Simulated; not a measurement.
# TiHOF3: a spread of methods, bases and states

How do the results and run time of TiHOF3 respond when the settings are drawn wide?

Method: the settings change from run to run; program: unnamed code, Gaussian basis.

**1. The relaxed structure**

An earlier PBE0-D4/def2-TZVP relaxation fixed the geometry.

SMILES `[OH][Ti]([F])([F])[F]`, 6 atoms, charge 0, spin multiplicity 1.

Atoms are counted from 1 here; the program's logs count them from 0.

Bond lengths: O1–Ti2 1.762 Å, O1–H6 0.957 Å, Ti2–F3 1.749 Å, Ti2–F4 1.750 Å, Ti2–F5 1.750 Å. Angles: Ti2–O1–H6 142.9°, O1–Ti2–F3 109.1°, O1–Ti2–F4 109.8°, O1–Ti2–F5 109.8°, F3–Ti2–F4 110.1°, F3–Ti2–F5 110.1°, F4–Ti2–F5 107.8°.

**2. SPW92/def2-SVPD**

This run has charge +1, multiplicity 2, finite nuclei.

in.yaml

```yaml
crystal:
  periodic: [false, false, false]
  atoms:
    - {symbol: O, position_ang: [-0.850019, 0.554108, 0.859997]}
    - {symbol: Ti, position_ang: [0.347121, -0.222651, -0.172725]}
    - {symbol: F, position_ang: [1.621023, -0.884745, 0.826901]}
    - {symbol: F, position_ang: [-0.409742, -1.495521, -1.105306]}
    - {symbol: F, position_ang: [1.008153, 0.944477, -1.296735]}
    - {symbol: H, position_ang: [-1.674537, 1.040433, 0.841668]}
basis:
  gaussian: {orbitals: def2-SVPD, nuclear_model: gaussian}
total_charge: 1
magnetization: {spin_polarized: true, initial_magnetization: 1}
hamiltonian: {xc: {name: SPW92}}
```

Run with:

```bash
dft run in.yaml --threads 4 --pin off --events-out ev --progress --plain --max-ram 10444MiB
```

The program printed:

```text
Functional definition: SPW92
  name "SPW92"
  cite "Dirac, Proc. Camb. Phil. Soc. 26, 376 (1930) doi:10.1017/S0305004100016108"
  cite "Slater, Phys. Rev. 81, 385 (1951) doi:10.1103/PhysRev.81.385"
  cite "Perdew & Wang, Phys. Rev. B 45, 13244 (1992) doi:10.1103/PhysRevB.45.13244"
  exchange = slater_x
  correlation = pw_c
1180 factors; their error is unknown
mean field evaluation 1: about -33174.2870 eV, gradient 7.6e1 eV
mean field evaluation 2: about -32558.7756 eV, gradient 3.8e2 eV
mean field evaluation 4: about -33159.9769 eV, gradient 9.4e1 eV
mean field evaluation 8: about -33192.2985 eV, gradient 1.2e1 eV
mean field evaluation 16: about -33193.0116 eV, gradient 1.3e0 eV
mean field evaluation 32: about -33192.9958 eV, gradient 8.7e-5 eV
mean field evaluation 64: about -33192.9942 eV, gradient 2.9e-6 eV
mean field evaluation 96: about -33192.5663 eV, gradient 1.4e0 eV
mean field -33192.99579132 eV, -1219.8200963104 hartree, gradient 1.9e-6 eV, S^2 0.754675; 10 other end points of the search recorded, 0 dependent functions left out
reference -33192.99584581 eV, -1219.8200983130 hartree; 29, 28 occupied and 105, 106 virtual orbitals, 1180 factors
Total energy: -33192.99584581 eV, -1219.8200983130 hartree
```

It took 7 s on 4 threads of Arm Neoverse V2, shared host.

⟨S²⟩ 0.755.

**3. B97/def2-SVPD**

This run has relativity set to scalar.

Changes to in.yaml since step 2:

```diff
@@ -10,5 +10,4 @@
 basis:
-  gaussian: {orbitals: def2-SVPD, nuclear_model: gaussian}
-total_charge: 1
-magnetization: {spin_polarized: true, initial_magnetization: 1}
-hamiltonian: {xc: {name: SPW92}}
+  gaussian: {orbitals: def2-SVPD}
+hamiltonian: {xc: {name: B97}, pseudopotentials: {relativity: scalar}}
+output: {forces: true}
```

Same command.

The program printed, shortened:

```text
Functional definition: B97
  name "B97"
  cite "Becke, J. Chem. Phys. 107, 8554 (1997) doi:10.1063/1.475007"
[...]
      + integral(e_c_pw_opposite_spin*poly(b97_u_opposite, cos0, cos1, cos2))
1321 factors; integrals over basis functions are off by at most 1.0e-3 eV
[...]
mean field -33429.41808581 eV, -1228.5084553802 hartree, gradient 1.9e-5 eV, S^2 0.000000; 0 other end points of the search recorded, 0 dependent functions left out
[...]
reference -33429.41811972 eV, -1228.5084566261 hartree; 29, 29 occupied and 105, 105 virtual orbitals, 1321 factors
Total energy: -33429.41811972 eV, -1228.5084566261 hartree
Relativity: scalar
Atom 0 at    -0.850019     0.554108     0.859997 Å, force     0.065711    -0.033496     0.069092 eV/Å
Atom 1 at     0.347121    -0.222651    -0.172725 Å, force    -0.055105     0.035344     0.043297 eV/Å
Atom 2 at     1.621023    -0.884745     0.826901 Å, force     0.195056    -0.100434     0.167993 eV/Å
Atom 3 at    -0.409742    -1.495521    -1.105306 Å, force    -0.120204    -0.200015    -0.139430 eV/Å
Atom 4 at     1.008153     0.944477    -1.296735 Å, force     0.103603     0.185317    -0.169632 eV/Å
Atom 5 at    -1.674537     1.040433     0.841668 Å, force    -0.189061     0.113285     0.028680 eV/Å
Dipole moment:    -0.431706     0.264336     0.129037 e Å
```

It took 3.9 s on 4 threads of Arm Neoverse V2, shared host.

Largest force 0.276 eV/Å, dipole 2.51 D.

**4. RPBE/pcseg-2**

Options: charge +1, multiplicity 2, a point charge of 0.50 e beside it, D3(BJ) dispersion.

Changes to in.yaml since step 3:

```diff
@@ -10,4 +10,6 @@
 basis:
-  gaussian: {orbitals: def2-SVPD}
-hamiltonian: {xc: {name: B97}, pseudopotentials: {relativity: scalar}}
+  gaussian: {orbitals: pcseg-2, point_charges: [{charge: 0.50, position_ang: [4.342, 0.295, 0.361]}]}
+total_charge: 1
+magnetization: {spin_polarized: true, initial_magnetization: 1}
+hamiltonian: {xc: {name: RPBE}, dispersion: d3bj}
 output: {forces: true}
```

The command is unchanged.

The program printed, shortened:

```text
Functional definition: RPBE
  name "RPBE"
  cite "Hammer, Hansen & Nørskov, Phys. Rev. B 59, 7413 (1999) doi:10.1103/PhysRevB.59.7413"
  cite "Perdew, Burke & Ernzerhof, Phys. Rev. Lett. 77, 3865 (1996) doi:10.1103/PhysRevLett.77.3865"
[...]
1108 factors; their error is unknown
[...]
mean field -33325.66137462 eV, -1224.6954665726 hartree, gradient 1.1e-7 eV, S^2 0.757249; 10 other end points of the search recorded, 0 dependent functions left out
[...]
reference -33325.66140713 eV, -1224.6954677673 hartree; 29, 28 occupied and 161, 162 virtual orbitals, 1108 factors
Total energy: -33326.31123519 eV, -1224.7193485081 hartree
Atom 0 at    -0.850019     0.554108     0.859997 Å, force    -1.605549     0.962492     2.172709 eV/Å
Atom 1 at     0.347121    -0.222651    -0.172725 Å, force     3.001685    -2.092481    -1.992569 eV/Å
Atom 2 at     1.621023    -0.884745     0.826901 Å, force     0.043097     0.174734    -0.050331 eV/Å
Atom 3 at    -0.409742    -1.495521    -1.105306 Å, force    -0.443629    -0.387254    -0.157078 eV/Å
Atom 4 at     1.008153     0.944477    -1.296735 Å, force     0.160583     0.451689    -0.153212 eV/Å
Atom 5 at    -1.674537     1.040433     0.841668 Å, force    -1.435295     0.899641     0.126688 eV/Å
Dipole moment:    -1.016679     0.506156     0.308813 e Å
```

Wall time 16 s (4 threads of Arm Neoverse V2, shared host); peak memory 0.55 GiB.

Largest force 4.166 eV/Å, ⟨S²⟩ 0.757.

**5. RPA/ANO-RCC-VTZP**

Set apart from the defaults: the search for lower states set to off.

Changes to in.yaml since step 4:

```diff
@@ -10,6 +10,5 @@
 basis:
-  gaussian: {orbitals: pcseg-2, point_charges: [{charge: 0.50, position_ang: [4.342, 0.295, 0.361]}]}
-total_charge: 1
-magnetization: {spin_polarized: true, initial_magnetization: 1}
-hamiltonian: {xc: {name: RPBE}, dispersion: d3bj}
-output: {forces: true}
+  gaussian: {orbitals: ANO-RCC-VTZP}
+hamiltonian: {xc: {name: PBE}}
+correlation: {method: rpa}
+scf: {lower_state_search: off}
```

Launched as before.

The program printed, shortened:

```text
Functional definition: PBE
  name "PBE"
  cite "Perdew, Burke & Ernzerhof, Phys. Rev. Lett. 77, 3865 (1996) doi:10.1103/PhysRevLett.77.3865"
  parent pbe
[...]
1253 factors; integrals over basis functions are off by at most 8.8e-4 eV
[...]
mean field -33454.79705698 eV, -1229.4411153683 hartree, gradient 1.1e-6 eV, S^2 0.000000; 0 other end points of the search recorded, 0 dependent functions left out
9 core orbitals not correlated: weight in the atoms' cores, before any rotation towards them, 1.000 or more for the frozen orbitals, at most 0.000 for the correlated occupied ones
reference -33392.56023485 eV, -1227.1539543404 hartree; 20, 20 occupied and 164, 164 virtual orbitals, 1253 factors
Total energy: -33453.21334671 eV, -1229.3829150892 hartree
Relativity: scalar
Checks for a lower state left out: stability, starts, cluster_reference, orbital_swaps, neighbouring_geometries, increment
```

Run time: 6 s. Hardware: 4 threads of Arm Neoverse V2, shared host; peak memory 0.43 GiB.

**6. BHLYP/cc-pVDZ**

Set apart from the defaults: finite nuclei, D4 dispersion, the search for lower states set to off.

Changes to in.yaml since step 5:

```diff
@@ -10,5 +10,5 @@
 basis:
-  gaussian: {orbitals: ANO-RCC-VTZP}
-hamiltonian: {xc: {name: PBE}}
-correlation: {method: rpa}
+  gaussian: {orbitals: cc-pVDZ, nuclear_model: gaussian}
+hamiltonian: {xc: {name: BHLYP}, dispersion: d4}
 scf: {lower_state_search: off}
+output: {forces: true}
```

Same command.

The program printed, shortened:

```text
Functional definition: BHLYP
  name "BHLYP"
  cite "Becke, J. Chem. Phys. 98, 1372 (1993) doi:10.1063/1.464304"
  cite "Becke, Phys. Rev. A 38, 3098 (1988) doi:10.1103/PhysRevA.38.3098"
  cite "Lee, Yang & Parr, Phys. Rev. B 37, 785 (1988) doi:10.1103/PhysRevB.37.785"
[...]
1015 factors; integrals over basis functions are off by at most 1.3e-3 eV
[...]
mean field -33332.31900425 eV, -1224.9401299488 hartree, gradient 6.7e-6 eV, S^2 0.000000; 0 other end points of the search recorded, 0 dependent functions left out
[...]
reference -33332.31921038 eV, -1224.9401375241 hartree; 29, 29 occupied and 75, 75 virtual orbitals, 1015 factors
Total energy: -33332.45060383 eV, -1224.9449661442 hartree
Atom 0 at    -0.850019     0.554108     0.859997 Å, force     0.372566    -0.244154    -0.368973 eV/Å
Atom 1 at     0.347121    -0.222651    -0.172725 Å, force    -0.235562     0.153597     0.220706 eV/Å
Atom 2 at     1.621023    -0.884745     0.826901 Å, force    -0.242947     0.125314    -0.202986 eV/Å
Atom 3 at    -0.409742    -1.495521    -1.105306 Å, force     0.145779     0.245597     0.169097 eV/Å
Atom 4 at     1.008153     0.944477    -1.296735 Å, force    -0.128485    -0.225937     0.206288 eV/Å
Atom 5 at    -1.674537     1.040433     0.841668 Å, force     0.088648    -0.054418    -0.024131 eV/Å
Dipole moment:    -0.465818     0.284526     0.129393 e Å
Checks for a lower state left out: stability, starts, cluster_reference, orbital_swaps, neighbouring_geometries, increment
```

Wall time 1.5 s (4 threads of Arm Neoverse V2, shared host).

Largest force 0.578 eV/Å, dipole 2.69 D.

**7. r2SCAN50/def2-SVPD**

Set apart from the defaults: D4 dispersion, relativity set to scalar.

Changes to in.yaml since step 6:

```diff
@@ -10,5 +10,4 @@
 basis:
-  gaussian: {orbitals: cc-pVDZ, nuclear_model: gaussian}
-hamiltonian: {xc: {name: BHLYP}, dispersion: d4}
-scf: {lower_state_search: off}
+  gaussian: {orbitals: def2-SVPD}
+hamiltonian: {xc: {name: r2SCAN50}, dispersion: d4, pseudopotentials: {relativity: scalar}}
 output: {forces: true}
```

The command is unchanged.

The program printed, shortened:

```text
Functional definition: r2SCAN50
  name "r2SCAN50"
  cite "Bursch, Neugebauer, Ehlert & Grimme, J. Chem. Phys. 156, 134105 (2022) doi:10.1063/5.0086040"
  cite "Furness, Kaplan, Ning, Perdew & Sun, J. Phys. Chem. Lett. 11, 8208 (2020) doi:10.1021/acs.jpclett.0c02405"
  cite "Furness, Kaplan, Ning, Perdew & Sun, J. Phys. Chem. Lett. 11, 9248 (2020) doi:10.1021/acs.jpclett.0c03077"
  parent r2scan
[...]
1321 factors; integrals over basis functions are off by at most 1.0e-3 eV
[...]
mean field -33425.28230828 eV, -1228.3564683591 hartree, gradient 4.0e-5 eV, S^2 0.000000; 0 other end points of the search recorded, 0 dependent functions left out
[...]
reference -33425.28231928 eV, -1228.3564687633 hartree; 29, 29 occupied and 105, 105 virtual orbitals, 1321 factors
Total energy: -33425.31441329 eV, -1228.3576481964 hartree
Relativity: scalar
Atom 0 at    -0.850019     0.554108     0.859997 Å, force     0.146035    -0.120847    -0.529115 eV/Å
Atom 1 at     0.347121    -0.222651    -0.172725 Å, force    -0.134864     0.085016     0.094613 eV/Å
Atom 2 at     1.621023    -0.884745     0.826901 Å, force    -0.463280     0.241086    -0.358423 eV/Å
Atom 3 at    -0.409742    -1.495521    -1.105306 Å, force     0.276479     0.464225     0.344886 eV/Å
Atom 4 at     1.008153     0.944477    -1.296735 Å, force    -0.240630    -0.425215     0.414722 eV/Å
Atom 5 at    -1.674537     1.040433     0.841668 Å, force     0.416261    -0.244264     0.033317 eV/Å
Dipole moment:    -0.449366     0.275193     0.135141 e Å
```

Run time: 3.8 s. Hardware: 4 threads of Arm Neoverse V2, shared host.

Largest force 0.641 eV/Å, dipole 2.61 D.

**8. B3LYP/def2-SVPD**

This run has a point charge of 0.50 e beside it.

Changes to in.yaml since step 7:

```diff
@@ -10,4 +10,4 @@
 basis:
-  gaussian: {orbitals: def2-SVPD}
-hamiltonian: {xc: {name: r2SCAN50}, dispersion: d4, pseudopotentials: {relativity: scalar}}
+  gaussian: {orbitals: def2-SVPD, point_charges: [{charge: 0.50, position_ang: [4.124, 0.090, -0.560]}]}
+hamiltonian: {xc: {name: B3LYP}}
 output: {forces: true}
```

Same command.

The program printed, shortened:

```text
Functional definition: B3LYP
  name "B3LYP"
  cite "Stephens, Devlin, Chabalowski & Frisch, J. Phys. Chem. 98, 11623 (1994) doi:10.1021/j100096a001"
  cite "Becke, Phys. Rev. A 38, 3098 (1988) doi:10.1103/PhysRevA.38.3098"
  cite "Lee, Yang & Parr, Phys. Rev. B 37, 785 (1988) doi:10.1103/PhysRevB.37.785"
  cite "Vosko, Wilk & Nusair, Can. J. Phys. 58, 1200 (1980) doi:10.1139/p80-159"
[...]
1321 factors; integrals over basis functions are off by at most 1.0e-3 eV
[...]
mean field -33327.49464193 eV, -1224.7628379037 hartree, gradient 5.2e-5 eV, S^2 0.000000; 0 other end points of the search recorded, 0 dependent functions left out
[...]
reference -33327.49491871 eV, -1224.7628480752 hartree; 29, 29 occupied and 105, 105 virtual orbitals, 1321 factors
Total energy: -33327.49491871 eV, -1224.7628480752 hartree
Atom 0 at    -0.850019     0.554108     0.859997 Å, force     0.380686    -0.162525    -0.108128 eV/Å
Atom 1 at     0.347121    -0.222651    -0.172725 Å, force    -1.242241    -0.056683     0.128219 eV/Å
Atom 2 at     1.621023    -0.884745     0.826901 Å, force     0.794696    -0.169217     0.278377 eV/Å
Atom 3 at    -0.409742    -1.495521    -1.105306 Å, force    -0.002819    -0.118024    -0.095465 eV/Å
Atom 4 at     1.008153     0.944477    -1.296735 Å, force     0.468594     0.334359    -0.322143 eV/Å
Atom 5 at    -1.674537     1.040433     0.841668 Å, force    -0.349602     0.185611     0.080265 eV/Å
Dipole moment:    -0.611016     0.265271     0.152426 e Å
```

It took 2 s on 4 threads of Arm Neoverse V2, shared host.

Largest force 1.250 eV/Å, dipole 3.28 D.

**9. revPBE0/aug-cc-pVDZ**

This run has relativity set to scalar.

Changes to in.yaml since step 8:

```diff
@@ -10,4 +10,3 @@
 basis:
-  gaussian: {orbitals: def2-SVPD, point_charges: [{charge: 0.50, position_ang: [4.124, 0.090, -0.560]}]}
-hamiltonian: {xc: {name: B3LYP}}
-output: {forces: true}
+  gaussian: {orbitals: aug-cc-pVDZ}
+hamiltonian: {xc: {name: revPBE0}, pseudopotentials: {relativity: scalar}}
```

Same command.

The program printed, shortened:

```text
Functional definition: revPBE0
  name "revPBE0"
  cite "Zhang & Yang, Phys. Rev. Lett. 80, 890 (1998) doi:10.1103/PhysRevLett.80.890"
  cite "Adamo & Barone, J. Chem. Phys. 110, 6158 (1999) doi:10.1063/1.478522"
  cite "Perdew, Burke & Ernzerhof, Phys. Rev. Lett. 77, 3865 (1996) doi:10.1103/PhysRevLett.77.3865"
[...]
1480 factors; their error is unknown
[...]
mean field -33439.03826129 eV, -1228.8619903083 hartree, gradient 8.1e-5 eV, S^2 0.000000; 0 other end points of the search recorded, 0 dependent functions left out
reference -33439.03833643 eV, -1228.8619930696 hartree; 29, 29 occupied and 131, 131 virtual orbitals, 1480 factors
Total energy: -33439.03833643 eV, -1228.8619930696 hartree
Relativity: scalar
```

Wall time 2 s (4 threads of Arm Neoverse V2, shared host).

**10. All runs side by side**

```tsv
level	charge	multiplicity	geometry	functions	energy (eV)	time
SPW92/def2-SVPD	1	2	relaxed	134	-33192.996	7 s
B97/def2-SVPD	0	1	relaxed	134	-33429.418	3.9 s
RPBE/pcseg-2	1	2	relaxed, point charge	190	-33326.311	16 s
RPA/ANO-RCC-VTZP	0	1	relaxed	193	-33453.213	6 s
BHLYP/cc-pVDZ	0	1	relaxed	104	-33332.451	1.5 s
r2SCAN50/def2-SVPD	0	1	relaxed	134	-33425.314	3.8 s
B3LYP/def2-SVPD	0	1	relaxed, point charge	134	-33327.495	2 s
revPBE0/aug-cc-pVDZ	0	1	relaxed	160	-33439.038	2 s
```

**11. Summary of results**

```
                                         quantity                 value
                                             runs                     8
                                         quickest  BHLYP/cc-pVDZ, 1.5 s
                                          slowest    RPBE/pcseg-2, 16 s
spread of total energies, same state and geometry              120.8 eV
                  dipole, same state and geometry        2.51 to 2.69 D
```

**Reading.** RPBE/pcseg-2 took 10 times as long as BHLYP/cc-pVDZ. Total energies of the same state differ by 121 eV between levels (basis, cores and relativity included), so only differences within one level mean anything. Relativity, where set, shifts totals too. At the PBE0-D4/def2-TZVP geometry and in the same state, other levels leave forces up to 0.64 eV/Å (r2SCAN50/def2-SVPD). The dipole changes by 7 % between the lowest and highest value.
